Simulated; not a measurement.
# GeNH₃ (singlet): inputs that go wrong at distance Ge1–H4 = 2.408 Å, part 2 of 2

Gaussian basis; the settings change from run to run.

### Step 5. Attempt 4

in.yaml

```yaml
crystal:
  periodic: [false, false, false]
  atoms:
    - {symbol: Ge, position_ang: [0.000000, 0.041339, 0.500653]}
    - {symbol: N, position_ang: [0.000000, -0.227044, -2.707145]}
    - {symbol: H, position_ang: [0.000000, 2.458424, 2.130123]}
    - {symbol: H, position_ang: [0.000000, -3.792165, 2.952261]}
    - {symbol: H, position_ang: [0.000000, 1.509678, -3.543960]}
basis:
  gaussian: {orbitals: 6-31G}
magnetization: {spin_polarized: false}
correlation: {method: ccsdt, electrons: outside_noble_gas}
scf: {lower_state_search: off}
```

Run with:

```sh
$ dft run in.yaml --threads 1 --pin off --events-out ev --progress --plain --max-ram 2393MiB
```

Output:

```text
Functional definition: HF
  name "HF"
  cite "Fock, Z. Phys. 61, 126 (1930) doi:10.1007/BF01340294"
  parent pbe
  exchange = exact_x
  correlation = 0
these checks for a lower state are left out or cut short: stability, starts, cluster_reference, orbital_swaps, neighbouring_geometries, increment
763 factors; integrals over basis functions are off by at most 1.0e-7 eV
mean field evaluation 1: about -57948.6372 eV, gradient 6.2e1 eV
mean field evaluation 2: about -57948.6565 eV, gradient 6.3e1 eV
mean field evaluation 4: about -57946.7569 eV, gradient 5.1e1 eV
mean field evaluation 8: about -57962.0434 eV, gradient 2.3e1 eV
mean field evaluation 16: about -57973.2012 eV, gradient 2.5e0 eV
mean field -57973.26997450 eV, -2130.4783758692 hartree, gradient 2.2e-6 eV, S^2 0.000000; 0 other end points of the search recorded, 0 dependent functions left out
15 core orbitals not correlated: weight in the atoms' cores, before any rotation towards them, 1.000 or more for the frozen orbitals, at most 0.000 for the correlated occupied ones
reference -57973.26997450 eV, -2130.4783758692 hartree; 6, 6 occupied and 23, 23 virtual orbitals, 763 factors
second order -7.03886072 eV of doubles, -0.00000000 eV of singles
cycle   1  -5.95153100 eV  change    -1.9e0 eV  update   2.0e-1
cycle   2  -7.20059600 eV  change    -1.2e0 eV  update   1.7e-1
cycle   3  -8.07865833 eV  change   -8.8e-1 eV  update   1.4e-1
cycle   4  -8.72789854 eV  change   -6.5e-1 eV  update   1.2e-1
cycle   5  -9.21077726 eV  change   -4.8e-1 eV  update   9.4e-2
cycle   6  -9.57392887 eV  change   -3.6e-1 eV  update   7.5e-2
cycle   7  -9.84657892 eV  change   -2.7e-1 eV  update   6.1e-2
cycle   8  -10.72923792 eV  change   -8.8e-1 eV  update   4.9e-2
cycle   9  -10.53507152 eV  change    1.9e-1 eV  update   2.3e-2
cycle  10  -10.60542262 eV  change   -7.0e-2 eV  update   2.5e-2
cycle  11  -10.63009787 eV  change   -2.5e-2 eV  update   2.4e-2
cycle  12  -10.63901871 eV  change   -8.9e-3 eV  update   2.3e-2
cycle  13  -10.69423297 eV  change   -5.5e-2 eV  update   2.5e-2
cycle  14  -10.69979676 eV  change   -5.6e-3 eV  update   2.2e-2
cycle  15  -10.71147851 eV  change   -1.2e-2 eV  update   2.4e-2
cycle  16  -10.70509978 eV  change    6.4e-3 eV  update   2.2e-2
cycle  17  -10.83544281 eV  change   -1.3e-1 eV  update   1.8e-2
cycle  18  -10.86400619 eV  change   -2.9e-2 eV  update   1.4e-2
cycle  19  -10.88921744 eV  change   -2.5e-2 eV  update   1.2e-2
cycle  20  -10.92367306 eV  change   -3.4e-2 eV  update   1.0e-2
cycle  21  -10.94214926 eV  change   -1.8e-2 eV  update   9.0e-3
cycle  22  -10.96487980 eV  change   -2.3e-2 eV  update   8.4e-3
cycle  23  -10.99110682 eV  change   -2.6e-2 eV  update   7.5e-3
cycle  24  -11.01247206 eV  change   -2.1e-2 eV  update   6.5e-3
cycle  25  -11.03819434 eV  change   -2.6e-2 eV  update   5.8e-3
cycle  26  -11.05749495 eV  change   -1.9e-2 eV  update   5.3e-3
cycle  27  -11.06841200 eV  change   -1.1e-2 eV  update   4.9e-3
cycle  28  -11.06937652 eV  change   -9.6e-4 eV  update   4.6e-3
cycle  29  -11.06581056 eV  change    3.6e-3 eV  update   4.3e-3
cycle  30  -11.06482031 eV  change    9.9e-4 eV  update   4.2e-3
cycle  31  -11.06453387 eV  change    2.9e-4 eV  update   4.1e-3
cycle  32  -11.06661091 eV  change   -2.1e-3 eV  update   4.2e-3
cycle  33  -11.06878129 eV  change   -2.2e-3 eV  update   4.1e-3
cycle  34  -11.07062097 eV  change   -1.8e-3 eV  update   4.0e-3
cycle  35  -11.06893901 eV  change    1.7e-3 eV  update   3.5e-3
cycle  36  -11.06501199 eV  change    3.9e-3 eV  update   3.2e-3
cycle  37  -11.06509734 eV  change   -8.5e-5 eV  update   3.0e-3
cycle  38  -11.06623227 eV  change   -1.1e-3 eV  update   2.7e-3
cycle  39  -11.06834835 eV  change   -2.1e-3 eV  update   2.6e-3
cycle  40  -11.06897243 eV  change   -6.2e-4 eV  update   2.6e-3
cycle  41  -11.06919846 eV  change   -2.3e-4 eV  update   2.6e-3
cycle  42  -11.06770186 eV  change    1.5e-3 eV  update   2.6e-3
cycle  43  -11.06911025 eV  change   -1.4e-3 eV  update   2.6e-3
cycle  44  -11.06995738 eV  change   -8.5e-4 eV  update   2.6e-3
cycle  45  -11.07112758 eV  change   -1.2e-3 eV  update   2.6e-3
cycle  46  -11.07381889 eV  change   -2.7e-3 eV  update   2.6e-3
cycle  47  -11.07360971 eV  change    2.1e-4 eV  update   2.6e-3
cycle  48  -11.07373213 eV  change   -1.2e-4 eV  update   2.6e-3
cycle  49  -11.07467186 eV  change   -9.4e-4 eV  update   2.6e-3
cycle  50  -11.07314433 eV  change    1.5e-3 eV  update   2.6e-3
cycle  51  -11.07242443 eV  change    7.2e-4 eV  update   2.6e-3
cycle  52  -11.07108921 eV  change    1.3e-3 eV  update   2.5e-3
cycle  53  -11.06757149 eV  change    3.5e-3 eV  update   2.4e-3
cycle  54  -11.06444654 eV  change    3.1e-3 eV  update   2.3e-3
cycle  55  -11.06572130 eV  change   -1.3e-3 eV  update   2.3e-3
cycle  56  -11.06584707 eV  change   -1.3e-4 eV  update   2.3e-3
cycle  57  -11.06589647 eV  change   -4.9e-5 eV  update   2.3e-3
cycle  58  -11.06618030 eV  change   -2.8e-4 eV  update   2.3e-3
cycle  59  -11.06586587 eV  change    3.1e-4 eV  update   2.3e-3
cycle  60  -11.06609876 eV  change   -2.3e-4 eV  update   2.3e-3
cycle  61  -11.06602120 eV  change    7.8e-5 eV  update   2.2e-3
cycle  62  -11.06566344 eV  change    3.6e-4 eV  update   2.2e-3
cycle  63  -11.06531945 eV  change    3.4e-4 eV  update   2.2e-3
cycle  64  -11.06345430 eV  change    1.9e-3 eV  update   2.1e-3
cycle  65  -11.06207225 eV  change    1.4e-3 eV  update   2.1e-3
cycle  66  -11.06112089 eV  change    9.5e-4 eV  update   2.0e-3
cycle  67  -11.06162675 eV  change   -5.1e-4 eV  update   2.0e-3
cycle  68  -11.06117753 eV  change    4.5e-4 eV  update   2.1e-3
cycle  69  -11.05863129 eV  change    2.5e-3 eV  update   2.0e-3
cycle  70  -11.05717551 eV  change    1.5e-3 eV  update   1.9e-3
cycle  71  -11.05617457 eV  change    1.0e-3 eV  update   1.7e-3
cycle  72  -11.05662240 eV  change   -4.5e-4 eV  update   1.5e-3
cycle  73  -11.05785561 eV  change   -1.2e-3 eV  update   1.3e-3
cycle  74  -11.06035860 eV  change   -2.5e-3 eV  update   1.2e-3
cycle  75  -11.06219996 eV  change   -1.8e-3 eV  update   1.2e-3
cycle  76  -11.06370450 eV  change   -1.5e-3 eV  update   1.1e-3
cycle  77  -11.06429629 eV  change   -5.9e-4 eV  update   1.1e-3
cycle  78  -11.06446441 eV  change   -1.7e-4 eV  update   1.1e-3
cycle  79  -11.06433397 eV  change    1.3e-4 eV  update   1.1e-3
cycle  80  -11.06426166 eV  change    7.2e-5 eV  update   1.1e-3
cycle  81  -11.06438042 eV  change   -1.2e-4 eV  update   1.1e-3
cycle  82  -11.06501198 eV  change   -6.3e-4 eV  update   1.1e-3
cycle  83  -11.06684702 eV  change   -1.8e-3 eV  update   1.1e-3
cycle  84  -11.06849636 eV  change   -1.6e-3 eV  update   1.0e-3
cycle  85  -11.07015418 eV  change   -1.7e-3 eV  update   9.9e-4
cycle  86  -11.07116998 eV  change   -1.0e-3 eV  update   9.4e-4
cycle  87  -11.07165736 eV  change   -4.9e-4 eV  update   9.0e-4
cycle  88  -11.07216276 eV  change   -5.1e-4 eV  update   8.6e-4
cycle  89  -11.07226213 eV  change   -9.9e-5 eV  update   8.3e-4
cycle  90  -11.07237986 eV  change   -1.2e-4 eV  update   7.7e-4
cycle  91  -11.07200565 eV  change    3.7e-4 eV  update   7.5e-4
cycle  92  -11.07176764 eV  change    2.4e-4 eV  update   7.4e-4
cycle  93  -11.07156808 eV  change    2.0e-4 eV  update   7.5e-4
cycle  94  -11.07135502 eV  change    2.1e-4 eV  update   7.5e-4
cycle  95  -11.07060400 eV  change    7.5e-4 eV  update   7.4e-4
cycle  96  -11.06865032 eV  change    2.0e-3 eV  update   7.2e-4
cycle  97  -11.06692543 eV  change    1.7e-3 eV  update   7.1e-4
cycle  98  -11.06647547 eV  change    4.5e-4 eV  update   6.9e-4
cycle  99  -11.06633807 eV  change    1.4e-4 eV  update   7.0e-4
cycle 100  -11.06649241 eV  change   -1.5e-4 eV  update   7.0e-4
cycle 101  -11.06660715 eV  change   -1.1e-4 eV  update   6.8e-4
cycle 102  -11.06646276 eV  change    1.4e-4 eV  update   6.8e-4
cycle 103  -11.06691781 eV  change   -4.6e-4 eV  update   6.9e-4
cycle 104  -11.06674103 eV  change    1.8e-4 eV  update   6.7e-4
cycle 105  -11.06621973 eV  change    5.2e-4 eV  update   6.5e-4
cycle 106  -11.06521418 eV  change    1.0e-3 eV  update   6.1e-4
cycle 107  -11.06418219 eV  change    1.0e-3 eV  update   5.7e-4
cycle 108  -11.06387116 eV  change    3.1e-4 eV  update   5.3e-4
cycle 109  -11.06385275 eV  change    1.8e-5 eV  update   5.0e-4
cycle 110  -11.06402122 eV  change   -1.7e-4 eV  update   5.0e-4
cycle 111  -11.06409023 eV  change   -6.9e-5 eV  update   4.9e-4
cycle 112  -11.06402328 eV  change    6.7e-5 eV  update   5.0e-4
cycle 113  -11.06376223 eV  change    2.6e-4 eV  update   5.0e-4
cycle 114  -11.06362995 eV  change    1.3e-4 eV  update   5.0e-4
cycle 115  -11.06357702 eV  change    5.3e-5 eV  update   5.0e-4
cycle 116  -11.06369175 eV  change   -1.1e-4 eV  update   5.0e-4
cycle 117  -11.06401154 eV  change   -3.2e-4 eV  update   5.0e-4
cycle 118  -11.06424175 eV  change   -2.3e-4 eV  update   5.0e-4
cycle 119  -11.06434746 eV  change   -1.1e-4 eV  update   5.0e-4
cycle 120  -11.06434345 eV  change    4.0e-6 eV  update   4.9e-4
cycle 121  -11.06434547 eV  change   -2.0e-6 eV  update   4.9e-4
cycle 122  -11.06452244 eV  change   -1.8e-4 eV  update   4.9e-4
cycle 123  -11.06448666 eV  change    3.6e-5 eV  update   4.9e-4
cycle 124  -11.06441371 eV  change    7.3e-5 eV  update   4.9e-4
cycle 125  -11.06440737 eV  change    6.3e-6 eV  update   5.0e-4
cycle 126  -11.06397762 eV  change    4.3e-4 eV  update   5.0e-4
cycle 127  -11.06373679 eV  change    2.4e-4 eV  update   4.9e-4
cycle 128  -11.06371189 eV  change    2.5e-5 eV  update   4.9e-4
cycle 129  -11.06371578 eV  change   -3.9e-6 eV  update   4.9e-4
cycle 130  -11.06351575 eV  change    2.0e-4 eV  update   4.9e-4
cycle 131  -11.06323879 eV  change    2.8e-4 eV  update   4.9e-4
cycle 132  -11.06332667 eV  change   -8.8e-5 eV  update   4.8e-4
cycle 133  -11.06347506 eV  change   -1.5e-4 eV  update   4.8e-4
cycle 134  -11.06347659 eV  change   -1.5e-6 eV  update   4.8e-4
cycle 135  -11.06350722 eV  change   -3.1e-5 eV  update   4.8e-4
cycle 136  -11.06336469 eV  change    1.4e-4 eV  update   4.8e-4
cycle 137  -11.06377516 eV  change   -4.1e-4 eV  update   4.8e-4
cycle 138  -11.06344050 eV  change    3.3e-4 eV  update   4.8e-4
cycle 139  -11.06329371 eV  change    1.5e-4 eV  update   4.9e-4
cycle 140  -11.06315098 eV  change    1.4e-4 eV  update   4.9e-4
cycle 141  -11.06306412 eV  change    8.7e-5 eV  update   4.8e-4
cycle 142  -11.06324897 eV  change   -1.8e-4 eV  update   4.8e-4
cycle 143  -11.06336881 eV  change   -1.2e-4 eV  update   4.8e-4
cycle 144  -11.06337770 eV  change   -8.9e-6 eV  update   4.8e-4
cycle 145  -11.06339539 eV  change   -1.8e-5 eV  update   4.8e-4
cycle 146  -11.06338502 eV  change    1.0e-5 eV  update   4.8e-4
cycle 147  -11.06340950 eV  change   -2.4e-5 eV  update   4.8e-4
cycle 148  -11.06339481 eV  change    1.5e-5 eV  update   4.8e-4
cycle 149  -11.06335950 eV  change    3.5e-5 eV  update   4.8e-4
cycle 150  -11.06353931 eV  change   -1.8e-4 eV  update   4.8e-4
cycle 151  -11.06340861 eV  change    1.3e-4 eV  update   4.9e-4
cycle 152  -11.06336502 eV  change    4.4e-5 eV  update   4.8e-4
cycle 153  -11.06343782 eV  change   -7.3e-5 eV  update   4.8e-4
cycle 154  -11.06347653 eV  change   -3.9e-5 eV  update   4.8e-4
cycle 155  -11.06345385 eV  change    2.3e-5 eV  update   4.8e-4
cycle 156  -11.06348298 eV  change   -2.9e-5 eV  update   4.8e-4
cycle 157  -11.06341207 eV  change    7.1e-5 eV  update   4.8e-4
cycle 158  -11.06347801 eV  change   -6.6e-5 eV  update   4.8e-4
cycle 159  -11.06355947 eV  change   -8.1e-5 eV  update   4.8e-4
cycle 160  -11.06345163 eV  change    1.1e-4 eV  update   4.8e-4
cycle 161  -11.06331643 eV  change    1.4e-4 eV  update   4.8e-4
cycle 162  -11.06335110 eV  change   -3.5e-5 eV  update   4.7e-4
cycle 163  -11.06331464 eV  change    3.6e-5 eV  update   4.7e-4
cycle 164  -11.06323943 eV  change    7.5e-5 eV  update   4.7e-4
cycle 165  -11.06316325 eV  change    7.6e-5 eV  update   4.7e-4
cycle 166  -11.06311459 eV  change    4.9e-5 eV  update   4.7e-4
cycle 167  -11.06320499 eV  change   -9.0e-5 eV  update   4.7e-4
cycle 168  -11.06305663 eV  change    1.5e-4 eV  update   4.7e-4
cycle 169  -11.06297368 eV  change    8.3e-5 eV  update   4.7e-4
cycle 170  -11.06345136 eV  change   -4.8e-4 eV  update   4.7e-4
cycle 171  -11.06364329 eV  change   -1.9e-4 eV  update   4.8e-4
cycle 172  -11.06405984 eV  change   -4.2e-4 eV  update   4.8e-4
cycle 173  -11.06472329 eV  change   -6.6e-4 eV  update   4.7e-4
cycle 174  -11.06518263 eV  change   -4.6e-4 eV  update   4.5e-4
cycle 175  -11.06515079 eV  change    3.2e-5 eV  update   4.3e-4
cycle 176  -11.06540344 eV  change   -2.5e-4 eV  update   4.1e-4
cycle 177  -11.06717924 eV  change   -1.8e-3 eV  update   3.8e-4
cycle 178  -11.06758385 eV  change   -4.0e-4 eV  update   2.8e-4
cycle 179  -11.06742985 eV  change    1.5e-4 eV  update   2.5e-4
cycle 180  -11.06677239 eV  change    6.6e-4 eV  update   2.1e-4
cycle 181  -11.06638055 eV  change    3.9e-4 eV  update   1.8e-4
cycle 182  -11.06610976 eV  change    2.7e-4 eV  update   1.5e-4
cycle 183  -11.06627233 eV  change   -1.6e-4 eV  update   1.2e-4
cycle 184  -11.06674524 eV  change   -4.7e-4 eV  update   1.1e-4
cycle 185  -11.06702312 eV  change   -2.8e-4 eV  update   9.4e-5
cycle 186  -11.06705127 eV  change   -2.8e-5 eV  update   8.5e-5
cycle 187  -11.06692192 eV  change    1.3e-4 eV  update   7.9e-5
cycle 188  -11.06688200 eV  change    4.0e-5 eV  update   6.8e-5
cycle 189  -11.06687180 eV  change    1.0e-5 eV  update   6.3e-5
cycle 190  -11.06693373 eV  change   -6.2e-5 eV  update   5.9e-5
cycle 191  -11.06701553 eV  change   -8.2e-5 eV  update   5.8e-5
cycle 192  -11.06709811 eV  change   -8.3e-5 eV  update   5.7e-5
cycle 193  -11.06710960 eV  change   -1.1e-5 eV  update   5.7e-5
cycle 194  -11.06713555 eV  change   -2.6e-5 eV  update   5.6e-5
cycle 195  -11.06714968 eV  change   -1.4e-5 eV  update   5.6e-5
cycle 196  -11.06712775 eV  change    2.2e-5 eV  update   5.6e-5
cycle 197  -11.06710991 eV  change    1.8e-5 eV  update   5.6e-5
cycle 198  -11.06708591 eV  change    2.4e-5 eV  update   5.5e-5
cycle 199  -11.06708764 eV  change   -1.7e-6 eV  update   5.5e-5
cycle 200  -11.06708430 eV  change    3.3e-6 eV  update   5.5e-5
cycle 201  -11.06707870 eV  change    5.6e-6 eV  update   5.4e-5
cycle 202  -11.06706904 eV  change    9.7e-6 eV  update   5.3e-5
cycle 203  -11.06709392 eV  change   -2.5e-5 eV  update   5.1e-5
cycle 204  -11.06709477 eV  change   -8.5e-7 eV  update   4.9e-5
cycle 205  -11.06715374 eV  change   -5.9e-5 eV  update   4.7e-5
cycle 206  -11.06719892 eV  change   -4.5e-5 eV  update   4.4e-5
cycle 207  -11.06722352 eV  change   -2.5e-5 eV  update   4.3e-5
cycle 208  -11.06723772 eV  change   -1.4e-5 eV  update   4.3e-5
cycle 209  -11.06723789 eV  change   -1.7e-7 eV  update   4.3e-5
cycle 210  -11.06723603 eV  change    1.9e-6 eV  update   4.3e-5
cycle 211  -11.06723901 eV  change   -3.0e-6 eV  update   4.3e-5
cycle 212  -11.06723765 eV  change    1.4e-6 eV  update   4.2e-5
cycle 213  -11.06722649 eV  change    1.1e-5 eV  update   4.2e-5
cycle 214  -11.06722227 eV  change    4.2e-6 eV  update   4.2e-5
cycle 215  -11.06721840 eV  change    3.9e-6 eV  update   4.2e-5
cycle 216  -11.06723095 eV  change   -1.3e-5 eV  update   4.2e-5
cycle 217  -11.06725251 eV  change   -2.2e-5 eV  update   4.2e-5
cycle 218  -11.06727010 eV  change   -1.8e-5 eV  update   4.2e-5
cycle 219  -11.06727059 eV  change   -4.9e-7 eV  update   4.1e-5
cycle 220  -11.06728848 eV  change   -1.8e-5 eV  update   4.2e-5
cycle 221  -11.06730623 eV  change   -1.8e-5 eV  update   4.2e-5
cycle 222  -11.06732833 eV  change   -2.2e-5 eV  update   4.2e-5
cycle 223  -11.06731901 eV  change    9.3e-6 eV  update   4.2e-5
cycle 224  -11.06732228 eV  change   -3.3e-6 eV  update   4.2e-5
cycle 225  -11.06725540 eV  change    6.7e-5 eV  update   4.2e-5
cycle 226  -11.06722101 eV  change    3.4e-5 eV  update   4.0e-5
cycle 227  -11.06719974 eV  change    2.1e-5 eV  update   3.9e-5
cycle 228  -11.06721428 eV  change   -1.5e-5 eV  update   3.7e-5
cycle 229  -11.06726000 eV  change   -4.6e-5 eV  update   3.4e-5
cycle 230  -11.06732957 eV  change   -7.0e-5 eV  update   3.2e-5
cycle 231  -11.06741907 eV  change   -8.9e-5 eV  update   2.9e-5
cycle 232  -11.06747694 eV  change   -5.8e-5 eV  update   2.7e-5
cycle 233  -11.06749775 eV  change   -2.1e-5 eV  update   2.5e-5
cycle 234  -11.06747389 eV  change    2.4e-5 eV  update   2.3e-5
cycle 235  -11.06746868 eV  change    5.2e-6 eV  update   2.1e-5
cycle 236  -11.06741841 eV  change    5.0e-5 eV  update   2.0e-5
cycle 237  -11.06740938 eV  change    9.0e-6 eV  update   1.9e-5
cycle 238  -11.06740437 eV  change    5.0e-6 eV  update   1.8e-5
cycle 239  -11.06740632 eV  change   -1.9e-6 eV  update   1.8e-5
cycle 240  -11.06739953 eV  change    6.8e-6 eV  update   1.8e-5
cycle 241  -11.06738667 eV  change    1.3e-5 eV  update   1.8e-5
cycle 242  -11.06737621 eV  change    1.0e-5 eV  update   1.8e-5
cycle 243  -11.06737721 eV  change   -1.0e-6 eV  update   1.8e-5
cycle 244  -11.06737486 eV  change    2.3e-6 eV  update   1.8e-5
cycle 245  -11.06737304 eV  change    1.8e-6 eV  update   1.7e-5
cycle 246  -11.06737594 eV  change   -2.9e-6 eV  update   1.7e-5
cycle 247  -11.06737572 eV  change    2.2e-7 eV  update   1.8e-5
cycle 248  -11.06737363 eV  change    2.1e-6 eV  update   1.7e-5
cycle 249  -11.06736814 eV  change    5.5e-6 eV  update   1.7e-5
cycle 250  -11.06736319 eV  change    4.9e-6 eV  update   1.8e-5
cycle 251  -11.06735315 eV  change    1.0e-5 eV  update   1.7e-5
cycle 252  -11.06735288 eV  change    2.6e-7 eV  update   1.7e-5
cycle 253  -11.06735084 eV  change    2.0e-6 eV  update   1.7e-5
cycle 254  -11.06735012 eV  change    7.2e-7 eV  update   1.7e-5
cycle 255  -11.06734934 eV  change    7.8e-7 eV  update   1.7e-5
cycle 256  -11.06734464 eV  change    4.7e-6 eV  update   1.7e-5
cycle 257  -11.06734471 eV  change   -7.1e-8 eV  update   1.7e-5
cycle 258  -11.06734783 eV  change   -3.1e-6 eV  update   1.7e-5
cycle 259  -11.06735003 eV  change   -2.2e-6 eV  update   1.7e-5
cycle 260  -11.06735117 eV  change   -1.1e-6 eV  update   1.7e-5
cycle 261  -11.06734413 eV  change    7.0e-6 eV  update   1.7e-5
cycle 262  -11.06733889 eV  change    5.2e-6 eV  update   1.7e-5
cycle 263  -11.06733199 eV  change    6.9e-6 eV  update   1.7e-5
cycle 264  -11.06732350 eV  change    8.5e-6 eV  update   1.7e-5
cycle 265  -11.06730436 eV  change    1.9e-5 eV  update   1.7e-5
cycle 266  -11.06729341 eV  change    1.1e-5 eV  update   1.7e-5
cycle 267  -11.06728092 eV  change    1.2e-5 eV  update   1.7e-5
cycle 268  -11.06727808 eV  change    2.8e-6 eV  update   1.7e-5
cycle 269  -11.06727603 eV  change    2.1e-6 eV  update   1.7e-5
cycle 270  -11.06727855 eV  change   -2.5e-6 eV  update   1.7e-5
cycle 271  -11.06728189 eV  change   -3.3e-6 eV  update   1.7e-5
cycle 272  -11.06729071 eV  change   -8.8e-6 eV  update   1.6e-5
cycle 273  -11.06729934 eV  change   -8.6e-6 eV  update   1.6e-5
cycle 274  -11.06730649 eV  change   -7.1e-6 eV  update   1.6e-5
cycle 275  -11.06731081 eV  change   -4.3e-6 eV  update   1.6e-5
cycle 276  -11.06730456 eV  change    6.3e-6 eV  update   1.6e-5
cycle 277  -11.06730287 eV  change    1.7e-6 eV  update   1.6e-5
cycle 278  -11.06729159 eV  change    1.1e-5 eV  update   1.6e-5
cycle 279  -11.06729100 eV  change    5.9e-7 eV  update   1.6e-5
cycle 280  -11.06728788 eV  change    3.1e-6 eV  update   1.6e-5
cycle 281  -11.06728899 eV  change   -1.1e-6 eV  update   1.6e-5
cycle 282  -11.06729413 eV  change   -5.1e-6 eV  update   1.6e-5
cycle 283  -11.06730293 eV  change   -8.8e-6 eV  update   1.6e-5
cycle 284  -11.06731295 eV  change   -1.0e-5 eV  update   1.6e-5
cycle 285  -11.06733248 eV  change   -2.0e-5 eV  update   1.6e-5
cycle 286  -11.06733841 eV  change   -5.9e-6 eV  update   1.6e-5
cycle 287  -11.06734167 eV  change   -3.3e-6 eV  update   1.6e-5
cycle 288  -11.06734352 eV  change   -1.9e-6 eV  update   1.6e-5
cycle 289  -11.06734076 eV  change    2.8e-6 eV  update   1.5e-5
cycle 290  -11.06733516 eV  change    5.6e-6 eV  update   1.5e-5
cycle 291  -11.06733270 eV  change    2.5e-6 eV  update   1.5e-5
cycle 292  -11.06733622 eV  change   -3.5e-6 eV  update   1.5e-5
cycle 293  -11.06733679 eV  change   -5.7e-7 eV  update   1.5e-5
cycle 294  -11.06733544 eV  change    1.3e-6 eV  update   1.5e-5
cycle 295  -11.06733008 eV  change    5.4e-6 eV  update   1.5e-5
cycle 296  -11.06733684 eV  change   -6.8e-6 eV  update   1.4e-5
cycle 297  -11.06734389 eV  change   -7.1e-6 eV  update   1.3e-5
cycle 298  -11.06735289 eV  change   -9.0e-6 eV  update   1.3e-5
cycle 299  -11.06735936 eV  change   -6.5e-6 eV  update   1.3e-5
Error: not converged in 300 cycles: update norm 1.264e-5, energy change -8.778e-6 eV, smallest ratio of the change in the update to the step in singles and doubles: 2.3e-2
```

It took 25 s on 1 thread of Arm Neoverse V2, shared host.

**Diagnosis.** The run did not converge. The coordinates are scaled by the bohr-ångström factor. The shortest distance is 1.93 Å, against 1.02 Å in the geometry of step 1. Fix: restore the coordinates in ångström.

### Step 6. How the runs ended

This closing draws on all 2 parts.

| attempt | level | ended | cause | time |
| --- | --- | --- | --- | --- |
| 1 | MRCISD+Q(2,2)/STO-3G | refused | an active space is asked on unrestricted orbitals | 0.03 s |
| 2 | BCCD(T) on RHF/cc-pVDZ | refused | one atom lies on top of another | 0.03 s |
| 3 | CCSDTQ on RHF/aug-cc-pVTZ | out of memory | the method is too large for the memory allowed | 9 s |
| 4 | CCSDT on RHF/6-31G | not converged | the coordinates are scaled by the bohr-ångström factor | 25 s |

2 refused, 1 out of memory, 1 not converged.
